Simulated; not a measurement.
# TiS (singlet): PBE, r2SCAN, PBE0, B3LYP, wB97M-V, B2PLYP, RPA-PBE over vertical spin and charge gaps, def2-SVP

Aim: run TiS (singlet) with these functionals over vertical spin and charge gaps, and hold them against the top wave-function level at the same points.

The runs use an electronic-structure code, Gaussian basis; def2-SVP, all electrons in the functionals, frozen cores in the correlation of double hybrids and RPA.

To be run: PBE, r2SCAN, PBE0, B3LYP, wB97M-V, B2PLYP, RPA-PBE, at charge 0, singlet; charge 0, triplet; charge 1, doublet.

18 further runs of the same task are left out: 7 for a known fault of the program, 3 that didn't finish, 8 set aside as unsound or not needed.

### 1 What is computed

The geometry is a PBE0/def2-TZVP stationary point (not a proven minimum).

2 atoms, charge 0, spin multiplicity 1.

Atoms are counted from 1 here; the program's logs count them from 0.

Bond lengths: Ti1–S2 2.005 Å.

No dispersion term is added; wB97M-V holds VV10 nonlocal correlation. B3LYP takes the VWN-RPA correlation.

The geometry shown and the zero of energy belong to the point charge 0, singlet. The yardstick, UCCSD(T), and other wave-function levels (R restricted, U unrestricted, valence and pair active spaces) come from earlier runs.

### 2 PBE, charge 0, singlet

File in.yaml:

```yaml
crystal:
  periodic: [false, false, false]
  atoms:
    - {symbol: Ti, position_ang: [0.000000, 0.000000, 0.000000]}
    - {symbol: S, position_ang: [0.000000, 0.000000, 2.005145]}
basis:
  gaussian: {orbitals: def2-SVP}
magnetization: {spin_polarized: true, initial_magnetization: 0}
hamiltonian: {xc: {name: PBE}}
output: {orbitals: {seedname: orbitals}}
```

On the command line:

```console
> dft run in.yaml --threads 1 --pin off --events-out ev --progress --plain --max-ram 2393MiB
```

Output:

```text
Functional definition: PBE
  name "PBE"
  cite "Perdew, Burke & Ernzerhof, Phys. Rev. Lett. 77, 3865 (1996) doi:10.1103/PhysRevLett.77.3865"
  parent pbe
  parameter kappa = 0.804
  parameter beta = 0.06672455060314922
  exchange = pbe_x(kappa = kappa, mu = beta*pi^2/3)
  correlation = pbe_c(beta = beta)
585 factors; their error is unknown
mean field evaluation 1: about -33923.4329 eV, gradient 3.6e1 eV
mean field evaluation 2: about -33891.2511 eV, gradient 6.4e1 eV
mean field evaluation 4: about -33927.9680 eV, gradient 2.7e1 eV
mean field evaluation 8: about -33927.9689 eV, gradient 2.7e1 eV
mean field evaluation 16: about -33931.7464 eV, gradient 3.2e-3 eV
mean field evaluation 32: about -33932.3515 eV, gradient 2.8e-1 eV
mean field evaluation 64: about -33931.7464 eV, gradient 1.3e-2 eV
mean field evaluation 96: about -33932.1788 eV, gradient 1.2e-2 eV
mean field evaluation 128: about -33931.3945 eV, gradient 9.2e0 eV
mean field evaluation 160: about -33931.4831 eV, gradient 5.1e0 eV
mean field evaluation 192: about -33931.2794 eV, gradient 1.4e-2 eV
mean field -33932.35020196 eV, -1246.9908697489 hartree, gradient 4.4e-6 eV, S^2 0.898506; 14 other end points of the search recorded, 0 dependent functions left out
reference -33932.35024746 eV, -1246.9908714210 hartree; 19, 19 occupied and 30, 30 virtual orbitals, 585 factors
Total energy: -33932.35024746 eV, -1246.9908714210 hartree
```

Wall time 11 s (1 thread of Intel Xeon 6975P-C, shared host).

From the report: ⟨S²⟩ of the determinant 0.899 (pure singlet: 0.00). The determinant is far from a pure spin state, so its energy mixes those of several spin states (harmless only where they are near-degenerate, as at dissociation).

### 3 PBE, charge 0, triplet

Edit in.yaml of step 2 so:

```diff
@@ -7,3 +7,3 @@
   gaussian: {orbitals: def2-SVP}
-magnetization: {spin_polarized: true, initial_magnetization: 0}
+magnetization: {spin_polarized: true, initial_magnetization: 2}
 hamiltonian: {xc: {name: PBE}}
```

Same command.

Output, shortened:

```text
Functional definition: PBE
  name "PBE"
  cite "Perdew, Burke & Ernzerhof, Phys. Rev. Lett. 77, 3865 (1996) doi:10.1103/PhysRevLett.77.3865"
  parent pbe
[...]
585 factors; their error is unknown
[...]
mean field -33932.61533090 eV, -1247.0006130579 hartree, gradient 2.0e-5 eV, S^2 2.029432; 10 other end points of the search recorded, 0 dependent functions left out
reference -33932.61538365 eV, -1247.0006149965 hartree; 20, 18 occupied and 29, 31 virtual orbitals, 585 factors
Total energy: -33932.61538365 eV, -1247.0006149965 hartree
```

It took 17 s on 1 thread of Intel Xeon 6975P-C, shared host.

From the report: ⟨S²⟩ of the determinant 2.029 (pure triplet: 2.00).

From charge 0, singlet: -0.265 eV.

### 4 PBE, charge 1, doublet

Edit in.yaml of step 3 so:

```diff
@@ -7,3 +7,4 @@
   gaussian: {orbitals: def2-SVP}
-magnetization: {spin_polarized: true, initial_magnetization: 2}
+total_charge: 1
+magnetization: {spin_polarized: true, initial_magnetization: 1}
 hamiltonian: {xc: {name: PBE}}
```

The command is unchanged.

Output, shortened:

```text
Functional definition: PBE
  name "PBE"
  cite "Perdew, Burke & Ernzerhof, Phys. Rev. Lett. 77, 3865 (1996) doi:10.1103/PhysRevLett.77.3865"
  parent pbe
[...]
585 factors; their error is unknown
[...]
mean field -33925.80371574 eV, -1246.7502908178 hartree, gradient 5.9e-6 eV, S^2 0.778117; 7 other end points of the search recorded, 0 dependent functions left out
reference -33925.80380443 eV, -1246.7502940772 hartree; 19, 18 occupied and 30, 31 virtual orbitals, 585 factors
Total energy: -33925.80380443 eV, -1246.7502940772 hartree
```

Wall time 7.5 s (1 thread of Intel Xeon 6975P-C, shared host).

From the report: ⟨S²⟩ of the determinant 0.778 (pure doublet: 0.75).

From charge 0, singlet: +6.546 eV.

### 5 r2SCAN, charge 0, singlet

File in.yaml:

```yaml
crystal:
  periodic: [false, false, false]
  atoms:
    - {symbol: Ti, position_ang: [0.000000, 0.000000, 0.000000]}
    - {symbol: S, position_ang: [0.000000, 0.000000, 2.005145]}
basis:
  gaussian: {orbitals: def2-SVP}
magnetization: {spin_polarized: true, initial_magnetization: 0}
hamiltonian: {xc: {name: r2SCAN}}
```

Same command.

Output, shortened:

```text
Functional definition: r2SCAN
  name "r2SCAN"
  cite "Furness, Kaplan, Ning, Perdew & Sun, J. Phys. Chem. Lett. 11, 8208 (2020) doi:10.1021/acs.jpclett.0c02405"
  cite "Furness, Kaplan, Ning, Perdew & Sun, J. Phys. Chem. Lett. 11, 9248 (2020) doi:10.1021/acs.jpclett.0c03077"
  parent r2scan
[...]
585 factors; their error is unknown
[...]
mean field -33941.40548982 eV, -1247.3236454401 hartree, gradient 1.4e-5 eV, S^2 0.951996; 10 other end points of the search recorded, 0 dependent functions left out
reference -33941.40551742 eV, -1247.3236464541 hartree; 19, 19 occupied and 30, 30 virtual orbitals, 585 factors
Total energy: -33941.40551742 eV, -1247.3236464541 hartree
```

Wall time 20 s (1 thread of Intel Xeon 6975P-C, shared host).

From the report: ⟨S²⟩ of the determinant 0.952 (pure singlet: 0.00). The determinant is far from a pure spin state, so its energy mixes those of several spin states (harmless only where they are near-degenerate, as at dissociation).

### 6 r2SCAN, charge 0, triplet

Edit in.yaml of step 5 so:

```diff
@@ -7,3 +7,4 @@
   gaussian: {orbitals: def2-SVP}
-magnetization: {spin_polarized: true, initial_magnetization: 0}
+magnetization: {spin_polarized: true, initial_magnetization: 2}
 hamiltonian: {xc: {name: r2SCAN}}
+output: {forces: true}
```

Launched as before.

Output, shortened:

```text
Functional definition: r2SCAN
  name "r2SCAN"
  cite "Furness, Kaplan, Ning, Perdew & Sun, J. Phys. Chem. Lett. 11, 8208 (2020) doi:10.1021/acs.jpclett.0c02405"
  cite "Furness, Kaplan, Ning, Perdew & Sun, J. Phys. Chem. Lett. 11, 9248 (2020) doi:10.1021/acs.jpclett.0c03077"
  parent r2scan
[...]
585 factors; their error is unknown
[...]
mean field -33941.84791652 eV, -1247.3399043212 hartree, gradient 2.3e-5 eV, S^2 2.045399; 5 other end points of the search recorded, 0 dependent functions left out
[...]
reference -33941.84794517 eV, -1247.3399053742 hartree; 20, 18 occupied and 29, 31 virtual orbitals, 585 factors
Total energy: -33941.84794517 eV, -1247.3399053742 hartree
Atom 0 at     0.000000     0.000000     0.000000 Å, force     0.000000    -0.000000    -1.815759 eV/Å
Atom 1 at     0.000000     0.000000     2.005145 Å, force    -0.000000     0.000000     1.815759 eV/Å
Dipole moment:    -0.000000    -0.000000    -1.007684 e Å
```

Run time: 9.5 s. Hardware: 1 thread of Intel Xeon 6975P-C, shared host.

From the report: ⟨S²⟩ of the determinant 2.045 (pure triplet: 2.00).

From charge 0, singlet: -0.442 eV.

### 7 r2SCAN, charge 1, doublet

Edit in.yaml of step 6 so:

```diff
@@ -7,4 +7,4 @@
   gaussian: {orbitals: def2-SVP}
-magnetization: {spin_polarized: true, initial_magnetization: 2}
+total_charge: 1
+magnetization: {spin_polarized: true, initial_magnetization: 1}
 hamiltonian: {xc: {name: r2SCAN}}
-output: {forces: true}
```

Launched as before.

Output, shortened:

```text
Functional definition: r2SCAN
  name "r2SCAN"
  cite "Furness, Kaplan, Ning, Perdew & Sun, J. Phys. Chem. Lett. 11, 8208 (2020) doi:10.1021/acs.jpclett.0c02405"
  cite "Furness, Kaplan, Ning, Perdew & Sun, J. Phys. Chem. Lett. 11, 9248 (2020) doi:10.1021/acs.jpclett.0c03077"
  parent r2scan
[...]
585 factors; their error is unknown
[...]
mean field -33934.94151176 eV, -1247.0860986278 hartree, gradient 3.3e-5 eV, S^2 0.815407; 4 other end points of the search recorded, 0 dependent functions left out
reference -33934.94155524 eV, -1247.0861002254 hartree; 19, 18 occupied and 30, 31 virtual orbitals, 585 factors
Total energy: -33934.94155524 eV, -1247.0861002254 hartree
```

It took 4.3 s on 1 thread of Intel Xeon 6975P-C, shared host.

From the report: ⟨S²⟩ of the determinant 0.815 (pure doublet: 0.75).

From charge 0, singlet: +6.464 eV.

### 8 PBE0, charge 0, singlet

File in.yaml:

```yaml
crystal:
  periodic: [false, false, false]
  atoms:
    - {symbol: Ti, position_ang: [0.000000, 0.000000, 0.000000]}
    - {symbol: S, position_ang: [0.000000, 0.000000, 2.005145]}
basis:
  gaussian: {orbitals: def2-SVP}
magnetization: {spin_polarized: true, initial_magnetization: 0}
hamiltonian: {xc: {name: PBE0}}
output: {orbitals: {seedname: orbitals}}
```

The command is unchanged.

Output, shortened:

```text
Functional definition: PBE0
  name "PBE0"
  cite "Adamo & Barone, J. Chem. Phys. 110, 6158 (1999) doi:10.1063/1.478522"
  cite "Perdew, Burke & Ernzerhof, Phys. Rev. Lett. 77, 3865 (1996) doi:10.1103/PhysRevLett.77.3865"
  parent pbe
[...]
508 factors; integrals over basis functions are off by at most 1.3e-3 eV
[...]
mean field -33933.44228175 eV, -1247.0310029410 hartree, gradient 5.0e-6 eV, S^2 1.006639; 16 other end points of the search recorded, 0 dependent functions left out
reference -33933.44232028 eV, -1247.0310043571 hartree; 19, 19 occupied and 30, 30 virtual orbitals, 508 factors
Total energy: -33933.44232028 eV, -1247.0310043571 hartree
```

Run time: 8.5 s. Hardware: 1 thread of Intel Xeon 6975P-C, shared host.

From the report: ⟨S²⟩ of the determinant 1.007 (pure singlet: 0.00). The determinant is far from a pure spin state, so its energy mixes those of several spin states (harmless only where they are near-degenerate, as at dissociation).

### 9 PBE0, charge 0, triplet

File in.yaml:

```yaml
crystal:
  periodic: [false, false, false]
  atoms:
    - {symbol: Ti, position_ang: [0.000000, 0.000000, 0.000000]}
    - {symbol: S, position_ang: [0.000000, 0.000000, 2.005145]}
basis:
  gaussian: {orbitals: def2-SVP}
magnetization: {spin_polarized: true, initial_magnetization: 2}
hamiltonian: {xc: {name: PBE0}}
output: {forces: true, orbitals: {seedname: orbitals}}
```

Same command.

Output, shortened:

```text
Functional definition: PBE0
  name "PBE0"
  cite "Adamo & Barone, J. Chem. Phys. 110, 6158 (1999) doi:10.1063/1.478522"
  cite "Perdew, Burke & Ernzerhof, Phys. Rev. Lett. 77, 3865 (1996) doi:10.1103/PhysRevLett.77.3865"
  parent pbe
[...]
508 factors; integrals over basis functions are off by at most 1.3e-3 eV
[...]
mean field -33933.89543095 eV, -1247.0476558671 hartree, gradient 3.7e-6 eV, S^2 2.044831; 5 other end points of the search recorded, 0 dependent functions left out
[...]
reference -33933.89547054 eV, -1247.0476573219 hartree; 20, 18 occupied and 29, 31 virtual orbitals, 508 factors
Total energy: -33933.89547054 eV, -1247.0476573219 hartree
Atom 0 at     0.000000     0.000000     0.000000 Å, force    -0.000000     0.000000    -1.539298 eV/Å
Atom 1 at     0.000000     0.000000     2.005145 Å, force     0.000000    -0.000000     1.539298 eV/Å
Dipole moment:    -0.000000    -0.000000    -1.060644 e Å
```

Wall time 2.1 s (1 thread of Intel Xeon 6975P-C, shared host).

From the report: ⟨S²⟩ of the determinant 2.045 (pure triplet: 2.00).

From charge 0, singlet: -0.453 eV.

### 10 PBE0, charge 1, doublet

File in.yaml:

```yaml
crystal:
  periodic: [false, false, false]
  atoms:
    - {symbol: Ti, position_ang: [0.000000, 0.000000, 0.000000]}
    - {symbol: S, position_ang: [0.000000, 0.000000, 2.005145]}
basis:
  gaussian: {orbitals: def2-SVP}
total_charge: 1
magnetization: {spin_polarized: true, initial_magnetization: 1}
hamiltonian: {xc: {name: PBE0}}
output: {orbitals: {seedname: orbitals}}
```

The command is unchanged.

Output, shortened:

```text
Functional definition: PBE0
  name "PBE0"
  cite "Adamo & Barone, J. Chem. Phys. 110, 6158 (1999) doi:10.1063/1.478522"
  cite "Perdew, Burke & Ernzerhof, Phys. Rev. Lett. 77, 3865 (1996) doi:10.1103/PhysRevLett.77.3865"
  parent pbe
[...]
508 factors; integrals over basis functions are off by at most 1.3e-3 eV
[...]
mean field -33926.97095329 eV, -1246.7931860065 hartree, gradient 4.8e-5 eV, S^2 0.818227; 5 other end points of the search recorded, 0 dependent functions left out
reference -33926.97102564 eV, -1246.7931886655 hartree; 19, 18 occupied and 30, 31 virtual orbitals, 508 factors
Total energy: -33926.97102564 eV, -1246.7931886655 hartree
```

It took 2 s on 1 thread of Intel Xeon 6975P-C, shared host.

From the report: ⟨S²⟩ of the determinant 0.818 (pure doublet: 0.75).

From charge 0, singlet: +6.471 eV.

### 11 B3LYP, charge 0, singlet

File in.yaml:

```yaml
crystal:
  periodic: [false, false, false]
  atoms:
    - {symbol: Ti, position_ang: [0.000000, 0.000000, 0.000000]}
    - {symbol: S, position_ang: [0.000000, 0.000000, 2.005145]}
basis:
  gaussian: {orbitals: def2-SVP}
magnetization: {spin_polarized: true, initial_magnetization: 0}
hamiltonian: {xc: {name: B3LYP}}
```

Launched as before.

Output, shortened:

```text
Functional definition: B3LYP
  name "B3LYP"
  cite "Stephens, Devlin, Chabalowski & Frisch, J. Phys. Chem. 98, 11623 (1994) doi:10.1021/j100096a001"
  cite "Becke, Phys. Rev. A 38, 3098 (1988) doi:10.1103/PhysRevA.38.3098"
  cite "Lee, Yang & Parr, Phys. Rev. B 37, 785 (1988) doi:10.1103/PhysRevB.37.785"
  cite "Vosko, Wilk & Nusair, Can. J. Phys. 58, 1200 (1980) doi:10.1139/p80-159"
[...]
508 factors; integrals over basis functions are off by at most 1.3e-3 eV
[...]
mean field -33943.66040256 eV, -1247.4065119546 hartree, gradient 8.5e-6 eV, S^2 1.005736; 11 other end points of the search recorded, 0 dependent functions left out
reference -33943.66060185 eV, -1247.4065192784 hartree; 19, 19 occupied and 30, 30 virtual orbitals, 508 factors
Total energy: -33943.66060185 eV, -1247.4065192784 hartree
```

Run time: 13 s. Hardware: 1 thread of Intel Xeon 6975P-C, shared host.

From the report: ⟨S²⟩ of the determinant 1.006 (pure singlet: 0.00). The determinant is far from a pure spin state, so its energy mixes those of several spin states (harmless only where they are near-degenerate, as at dissociation).

### 12 B3LYP, charge 0, triplet

Edit in.yaml of step 11 so:

```diff
@@ -7,3 +7,3 @@
   gaussian: {orbitals: def2-SVP}
-magnetization: {spin_polarized: true, initial_magnetization: 0}
+magnetization: {spin_polarized: true, initial_magnetization: 2}
 hamiltonian: {xc: {name: B3LYP}}
```

Same command.

Output, shortened:

```text
Functional definition: B3LYP
  name "B3LYP"
  cite "Stephens, Devlin, Chabalowski & Frisch, J. Phys. Chem. 98, 11623 (1994) doi:10.1021/j100096a001"
  cite "Becke, Phys. Rev. A 38, 3098 (1988) doi:10.1103/PhysRevA.38.3098"
  cite "Lee, Yang & Parr, Phys. Rev. B 37, 785 (1988) doi:10.1103/PhysRevB.37.785"
  cite "Vosko, Wilk & Nusair, Can. J. Phys. 58, 1200 (1980) doi:10.1139/p80-159"
[...]
508 factors; integrals over basis functions are off by at most 1.3e-3 eV
[...]
mean field -33944.00933881 eV, -1247.4193351255 hartree, gradient 3.3e-5 eV, S^2 2.030742; 3 other end points of the search recorded, 0 dependent functions left out
reference -33944.00954470 eV, -1247.4193426918 hartree; 20, 18 occupied and 29, 31 virtual orbitals, 508 factors
Total energy: -33944.00954470 eV, -1247.4193426918 hartree
```

It took 1.6 s on 1 thread of Intel Xeon 6975P-C, shared host.

From the report: ⟨S²⟩ of the determinant 2.031 (pure triplet: 2.00).

From charge 0, singlet: -0.349 eV.

### 13 B3LYP, charge 1, doublet

Edit in.yaml of step 12 so:

```diff
@@ -7,3 +7,4 @@
   gaussian: {orbitals: def2-SVP}
-magnetization: {spin_polarized: true, initial_magnetization: 2}
+total_charge: 1
+magnetization: {spin_polarized: true, initial_magnetization: 1}
 hamiltonian: {xc: {name: B3LYP}}
```

Same command.

Output, shortened:

```text
Functional definition: B3LYP
  name "B3LYP"
  cite "Stephens, Devlin, Chabalowski & Frisch, J. Phys. Chem. 98, 11623 (1994) doi:10.1021/j100096a001"
  cite "Becke, Phys. Rev. A 38, 3098 (1988) doi:10.1103/PhysRevA.38.3098"
  cite "Lee, Yang & Parr, Phys. Rev. B 37, 785 (1988) doi:10.1103/PhysRevB.37.785"
  cite "Vosko, Wilk & Nusair, Can. J. Phys. 58, 1200 (1980) doi:10.1139/p80-159"
[...]
508 factors; integrals over basis functions are off by at most 1.3e-3 eV
[...]
mean field -33937.08002075 eV, -1247.1646873837 hartree, gradient 1.3e-5 eV, S^2 0.795937; 3 other end points of the search recorded, 0 dependent functions left out
reference -33937.08033592 eV, -1247.1646989656 hartree; 19, 18 occupied and 30, 31 virtual orbitals, 508 factors
Total energy: -33937.08033592 eV, -1247.1646989656 hartree
```

It took 1.8 s on 1 thread of Intel Xeon 6975P-C, shared host.

From the report: ⟨S²⟩ of the determinant 0.796 (pure doublet: 0.75).

From charge 0, singlet: +6.580 eV.

### 14 wB97M-V, charge 0, singlet

File in.yaml:

```yaml
crystal:
  periodic: [false, false, false]
  atoms:
    - {symbol: Ti, position_ang: [0.000000, 0.000000, 0.000000]}
    - {symbol: S, position_ang: [0.000000, 0.000000, 2.005145]}
basis:
  gaussian: {orbitals: def2-SVP}
magnetization: {spin_polarized: true, initial_magnetization: 0}
hamiltonian: {xc: {name: wB97M-V}}
output: {orbitals: {seedname: orbitals}}
```

Same command.

Output, shortened:

```text
Functional definition: wB97M-V
  name "wB97M-V"
  cite "Mardirossian & Head-Gordon, J. Chem. Phys. 144, 214110 (2016) doi:10.1063/1.4952647"
  cite "Becke, J. Chem. Phys. 107, 8554 (1997) doi:10.1063/1.475007"
  cite "Vydrov & Van Voorhis, J. Chem. Phys. 133, 244103 (2010) doi:10.1063/1.3521275"
  # Of w^i u^j: cxij and so on, Table III.
[...]
  gx(w, u) = 1 - cx + cx01*u + cx10*w
  gss(w, u) = css00 + css04*u^4 + css10*w + css20*w^2 + css43*w^4*u^3
  gos(w, u) = cos00 + cos10*w + (cos20 + cos21*u)*w^2 + (cos60 + cos61*u)*w^6
[...]
      + integral(e_c_pw_mod_opposite_spin*gos(b97_w_opposite, b97_u_opposite)) + vv10(b, c)
508 factors; integrals over basis functions are off by at most 1.3e-3 eV
116 factors; integrals over basis functions are off by at most 2.5e-4 eV
[...]
mean field -33940.51875187 eV, -1247.2910584212 hartree, gradient 1.3e-6 eV, S^2 1.008046; 12 other end points of the search recorded, 0 dependent functions left out
reference -33940.51880062 eV, -1247.2910602130 hartree; 19, 19 occupied and 30, 30 virtual orbitals, 508 factors
Total energy: -33940.51880062 eV, -1247.2910602130 hartree
```

Run time: 27 s. Hardware: 1 thread of Intel Xeon 6975P-C, shared host; peak memory 0.28 GiB.

From the report: ⟨S²⟩ of the determinant 1.008 (pure singlet: 0.00). The determinant is far from a pure spin state, so its energy mixes those of several spin states (harmless only where they are near-degenerate, as at dissociation).

### 15 wB97M-V, charge 0, triplet

File in.yaml:

```yaml
crystal:
  periodic: [false, false, false]
  atoms:
    - {symbol: Ti, position_ang: [0.000000, 0.000000, 0.000000]}
    - {symbol: S, position_ang: [0.000000, 0.000000, 2.005145]}
basis:
  gaussian: {orbitals: def2-SVP}
magnetization: {spin_polarized: true, initial_magnetization: 2}
hamiltonian: {xc: {name: wB97M-V}}
output: {forces: true, orbitals: {seedname: orbitals}}
```

The command is unchanged.

Output, shortened:

```text
Functional definition: wB97M-V
  name "wB97M-V"
  cite "Mardirossian & Head-Gordon, J. Chem. Phys. 144, 214110 (2016) doi:10.1063/1.4952647"
  cite "Becke, J. Chem. Phys. 107, 8554 (1997) doi:10.1063/1.475007"
  cite "Vydrov & Van Voorhis, J. Chem. Phys. 133, 244103 (2010) doi:10.1063/1.3521275"
  # Of w^i u^j: cxij and so on, Table III.
[...]
  gx(w, u) = 1 - cx + cx01*u + cx10*w
  gss(w, u) = css00 + css04*u^4 + css10*w + css20*w^2 + css43*w^4*u^3
  gos(w, u) = cos00 + cos10*w + (cos20 + cos21*u)*w^2 + (cos60 + cos61*u)*w^6
[...]
      + integral(e_c_pw_mod_opposite_spin*gos(b97_w_opposite, b97_u_opposite)) + vv10(b, c)
508 factors; integrals over basis functions are off by at most 1.3e-3 eV
116 factors; integrals over basis functions are off by at most 2.5e-4 eV
[...]
mean field -33940.80830152 eV, -1247.3016991748 hartree, gradient 4.7e-5 eV, S^2 2.032487; 5 other end points of the search recorded, 0 dependent functions left out
[...]
reference -33940.80835458 eV, -1247.3017011247 hartree; 20, 18 occupied and 29, 31 virtual orbitals, 508 factors
Total energy: -33940.80835458 eV, -1247.3017011247 hartree
Atom 0 at     0.000000     0.000000     0.000000 Å, force     0.000000     0.000000    -1.422149 eV/Å
Atom 1 at     0.000000     0.000000     2.005145 Å, force     0.000000    -0.000000     1.422149 eV/Å
Dipole moment:    -0.000000    -0.000000    -1.153545 e Å
```

Run time: 10 s. Hardware: 1 thread of Intel Xeon 6975P-C, shared host; peak memory 0.28 GiB.

From the report: ⟨S²⟩ of the determinant 2.032 (pure triplet: 2.00).

From charge 0, singlet: -0.290 eV.

(Continued in part 2 of 2.)
